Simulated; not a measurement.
**Ge₂H₃ (doublet): inputs that go wrong at distance Ge1–H3 = 1.683 Å**

5 inputs are run for Ge₂H₃ (doublet) as typed; the log has to tell whether the result can be used and what must change.

Program: an electronic-structure code, Gaussian basis. Level of theory: the settings change from run to run. These are calculated values, not measurements.

## Step 1: The system

The geometry derives from a PBE0/def2-TZVP stationary point (not a proven minimum). One bond is set to the value named and the two fragments are kept rigid. No spin-orbit coupling is included. The filled d shell of Ge counts as core when cores are frozen.

5 atoms, charge 0, spin multiplicity 2.

Atoms are counted from 1 here; the program's logs count them from 0.

Bond lengths: Ge1–Ge2 2.405 Å, Ge1–H3 1.683 Å, Ge1–H4 1.548 Å, Ge2–H5 1.595 Å. Angles: Ge2–Ge1–H3 130.0°, Ge2–Ge1–H4 123.8°, H3–Ge1–H4 106.2°, Ge1–Ge2–H5 87.5°.

## Step 2: Attempt 1

Contents of in.yaml:

```yaml
crystal:
  periodic: [false, false, false]
  atoms:
    - {symbol: Ge, position_ang: [0.000000, 0.012470, 1.180663]}
    - {symbol: Ge, position_ang: [0.000000, -0.035053, -1.223938]}
    - {symbol: H, position_ang: [0.000000, 1.323657, 2.235782]}
    - {symbol: H, position_ang: [0.000000, -1.255956, 2.068039]}
    - {symbol: H, position_ang: [0.000000, 1.559809, -1.185037]}
basis:
  gaussian: {orbitals: STO-3G}
magnetization: {spin_polarized: false, initial_magnetization: 1}
correlation: {method: sc_nevpt2, electrons: all, active_space: {window: {electrons: 13, orbitals: 7}}}
accuracy: high
output: {forces: true}
```

Command:

```console
$ dft run in.yaml --threads 1 --pin off --events-out ev --progress --plain --max-ram 2393MiB
```

The log of the run:

```text
Functional definition: HF
  name "HF"
  cite "Fock, Z. Phys. 61, 126 (1930) doi:10.1007/BF01340294"
  parent pbe
  exchange = exact_x
  correlation = 0
526 factors; integrals over basis functions are off by at most 1.4e-8 eV
mean field evaluation 1: about -111705.8032 eV, gradient 7.7e0 eV
mean field evaluation 2: about -111705.8284 eV, gradient 7.7e0 eV
mean field evaluation 4: about -111706.4453 eV, gradient 1.3e0 eV
mean field evaluation 8: about -111706.5048 eV, gradient 3.1e-2 eV
mean field evaluation 16: about -111704.2500 eV, gradient 6.7e-3 eV
mean field evaluation 32: about -111704.2472 eV, gradient 1.7e-5 eV
mean field -111706.50480494 eV, -4105.1383341929 hartree, gradient 3.0e-8 eV, S^2 0.750000; 3 other end points of the search recorded, 0 dependent functions left out
reference -111706.50480494 eV, -4105.1383341929 hartree; 34, 33 occupied and 5, 6 virtual orbitals, 526 factors
state -111706.50480494 eV, -4105.1383341929 hartree
state -111706.50480494 eV, -4105.1383341929 hartree; corrected -111708.04919990 eV, -4105.1950896609 hartree
WARN: 6 active orbitals are nearly empty or full. The corrections depend on them more than the energy does, and are more stable in an active space without them
the calculation of the forces begins
Error: an active orbital is full or empty, and SC-NEVPT2 has no forces then: leave it out of the active space
```

It took 1.5 s on 1 thread of AMD EPYC 9R14, shared host.

Diagnosis: The run stopped with an error. It says: «an active orbital is full or empty, and SC-NEVPT2 has no forces then: leave it out of the active space». Cure: drop the forces, or choose an active space whose orbitals are all partly filled.

## Step 3: Attempt 2

Contents of in.yaml:

```yaml
crystal:
  periodic: [false, false, false]
  atoms:
    - {symbol: Ge, position_ang: [0.000000, 0.012470, 1.180663]}
    - {symbol: Ge, position_ang: [0.000000, -0.035053, -1.223938]}
    - {symbol: H, position_ang: [0.000000, 1.323657, 2.235782]}
    - {symbol: H, position_ang: [0.000000, -1.255956, 2.068039]}
    - {symbol: H, position_ang: [0.000000, 1.559809, -1.185037]}
basis:
  gaussian: {orbitals: cc-pVDZ}
magnetization: {spin_polarized: false, initial_magnetization: 1}
correlation: {method: sc_nevpt2, electrons: outside_noble_gas, active_space: {window: {electrons: 3, orbitals: 3}, states: [{multiplicity: 3, weights: [-1, 1]}]}}
scf: {lower_state_search: light}
```

The command is unchanged.

The log of the run:

```text
Error: set 0 asks for 2 states and needs as many positive weights; it has [-1.0, 1.0]
```

Run time: 0.03 s. Hardware: 1 thread of AMD EPYC 9R14, shared host.

What is wrong: The run was refused. The states' weights or spin are impossible. Cure: give positive weights and a multiplicity that fits.

## Step 4: Attempt 3

Contents of in.yaml:

```yaml
crystal:
  periodic: [false, false, false]
  atoms:
    - {symbol: Ge, position_ang: [0.000000, 0.012470, 1.180663]}
    - {symbol: Ge, position_ang: [0.000000, -0.035053, -1.223938]}
    - {symbol: H, position_ang: [0.000000, 1.323657, 2.235782]}
    - {symbol: H, position_ang: [0.000000, -1.255956, 2.068039]}
    - {symbol: H, position_ang: [0.000000, 1.559809, -1.185037]}
basis:
  gaussian: {orbitals: STO-3G, fitting: {mean_field: def2-universal-jkfit}}
magnetization: {spin_polarized: false, initial_magnetization: 1}
correlation: {method: sc_nevpt2, electrons: all, active_space: {window: {electrons: 3, orbitals: 3}, places: [1, 2]}}
scf: {lower_state_search: off}
```

Same command.

The log of the run:

```text
Error: invalid value for `correlation.active_space`: name one of window, places and ras
```

It took 0.03 s on 1 thread of AMD EPYC 9R14, shared host.

What is wrong: The run was refused. The active space is defined twice. To mend it, keep one definition.

## Step 5: Attempt 4

Contents of in.yaml:

```yaml
crystal:
  periodic: [false, false, false]
  atoms:
    - {symbol: Ge, position_ang: [0.000000, 0.012470, 1.180663]}
    - {symbol: Ge, position_ang: [0.000000, -0.035053, -1.223938]}
    - {symbol: H, position_ang: [0.000000, 1.323657, 2.235782]}
    - {symbol: H, position_ang: [0.000000, -1.255956, 2.068039]}
    - {symbol: H, position_ang: [0.000000, 1.559809, -1.185037]}
basis:
  gaussian: {orbitals: cc-pVDZ}
magnetization: {spin_polarized: false, initial_magnetization: 1}
correlation: {method: sc_nevpt2, electrons: outside_noble_gas, active_space: {window: {electrons: 3, orbitals: 3}, states: [{multiplicity: 2, irrep: T2g, weights: [1]}]}}
```

Launched as before.

The log of the run:

```text
Functional definition: HF
  name "HF"
  cite "Fock, Z. Phys. 61, 126 (1930) doi:10.1007/BF01340294"
  parent pbe
  exchange = exact_x
  correlation = 0
the irreps are read with x along [0.000, 1.000, 0.000], y along [0.000, 0.000, 1.000] and z along [1.000, 0.000, 0.000] of the geometry given
1388 factors; integrals over basis functions are off by at most 2.3e-7 eV
mean field evaluation 1: about -112990.6379 eV, gradient 9.3e0 eV
mean field evaluation 2: about -112990.6591 eV, gradient 9.3e0 eV
mean field evaluation 4: about -112991.2544 eV, gradient 1.1e0 eV
mean field evaluation 8: about -112991.2738 eV, gradient 1.3e-1 eV
mean field -112991.27447565 eV, -4152.3527487434 hartree, gradient 2.9e-6 eV, S^2 0.750000; 0 other end points of the search recorded, 0 dependent functions left out
reference -112991.27447565 eV, -4152.3527487434 hartree; 34, 33 occupied and 35, 36 virtual orbitals, 1388 factors
Error: the irrep T2g is not accepted for these orbitals, which take A', A'', or 1 to 2
```

Run time: 2 s. Hardware: 1 thread of AMD EPYC 9R14, shared host.

**Diagnosis.** The run stopped with an error. The symmetry label isn't in the molecule's group. Fix: name an irrep that the log lists.

## Step 6: Attempt 5

Contents of in.yaml:

```yaml
crystal:
  periodic: [false, false, false]
  atoms:
    - {symbol: Ge, position_ang: [0.000000, 0.012470, 1.180663]}
    - {symbol: Ge, position_ang: [0.000000, -0.035053, -1.223938]}
    - {symbol: H, position_ang: [0.000000, 1.323657, 2.235782]}
    - {symbol: H, position_ang: [0.000000, -1.255956, 2.068039]}
    - {symbol: H, position_ang: [0.000000, 1.559809, -1.185037]}
basis:
  gaussian: {orbitals: cc-pVDZ}
magnetization: {spin_polarized: false, initial_magnetization: 5}
correlation: {active_space: {window: {electrons: 5, orbitals: 5}}}
scf: {lower_state_search: full}
```

The command is unchanged.

The log of the run:

```text
Functional definition: HF
  name "HF"
  cite "Fock, Z. Phys. 61, 126 (1930) doi:10.1007/BF01340294"
  parent pbe
  exchange = exact_x
  correlation = 0
786 factors; integrals over basis functions are off by at most 1.2e-3 eV
mean field evaluation 1: about -112982.6878 eV, gradient 1.0e1 eV
mean field evaluation 2: about -112982.6935 eV, gradient 1.0e1 eV
mean field evaluation 4: about -112984.3163 eV, gradient 2.3e0 eV
mean field evaluation 8: about -112984.4577 eV, gradient 2.1e-1 eV
mean field evaluation 16: about -112983.8169 eV, gradient 1.5e0 eV
mean field evaluation 32: about -112984.4593 eV, gradient 7.2e-2 eV
mean field evaluation 64: about -112977.4173 eV, gradient 1.7e1 eV
mean field evaluation 96: about -112984.4349 eV, gradient 5.2e-1 eV
mean field evaluation 128: about -112984.4596 eV, gradient 1.4e-2 eV
mean field -112984.45962604 eV, -4152.1023076397 hartree, gradient 9.1e-6 eV, S^2 8.750000; 10 other end points of the search recorded, 0 dependent functions left out
reference -112984.45962604 eV, -4152.1023076397 hartree; 36, 31 occupied and 33, 38 virtual orbitals, 786 factors
state -112984.45962604 eV, -4152.1023076397 hartree
Total energy: -112984.45962604 eV, -4152.1023076397 hartree
```

Run time: 9.5 s. Hardware: 1 thread of AMD EPYC 9R14, shared host.

Diagnosis: The run converged, which proves nothing about the input. Far too many unpaired electrons are asked for. Its energy belongs to the state of multiplicity 6, not to the doublet that was meant. To mend it, set initial_magnetization to that of the wanted state.

## Step 7: How the runs ended

```
attempt                level                ended                                                                                                   cause    time
      1  NEVPT2(13,7)/STO-3G  stopped by an error  an active orbital is full or empty, and SC-NEVPT2 has no forces then: leave it out of the active space   1.5 s
      2  NEVPT2(3,3)/cc-pVDZ              refused                                                              the states' weights or spin are impossible  0.03 s
      3   NEVPT2(3,3)/STO-3G              refused                                                                       the active space is defined twice  0.03 s
      4  NEVPT2(3,3)/cc-pVDZ  stopped by an error                                                        the symmetry label isn't in the molecule's group     2 s
      5  CASSCF(5,5)/cc-pVDZ            converged                                                           far too many unpaired electrons are asked for   9.5 s
```

2 stopped by an error, 2 refused, 1 converged. The input that converges on a wrong geometry or spin is the dangerous one: no error points at it, so geometry and ⟨S²⟩ have to be checked.
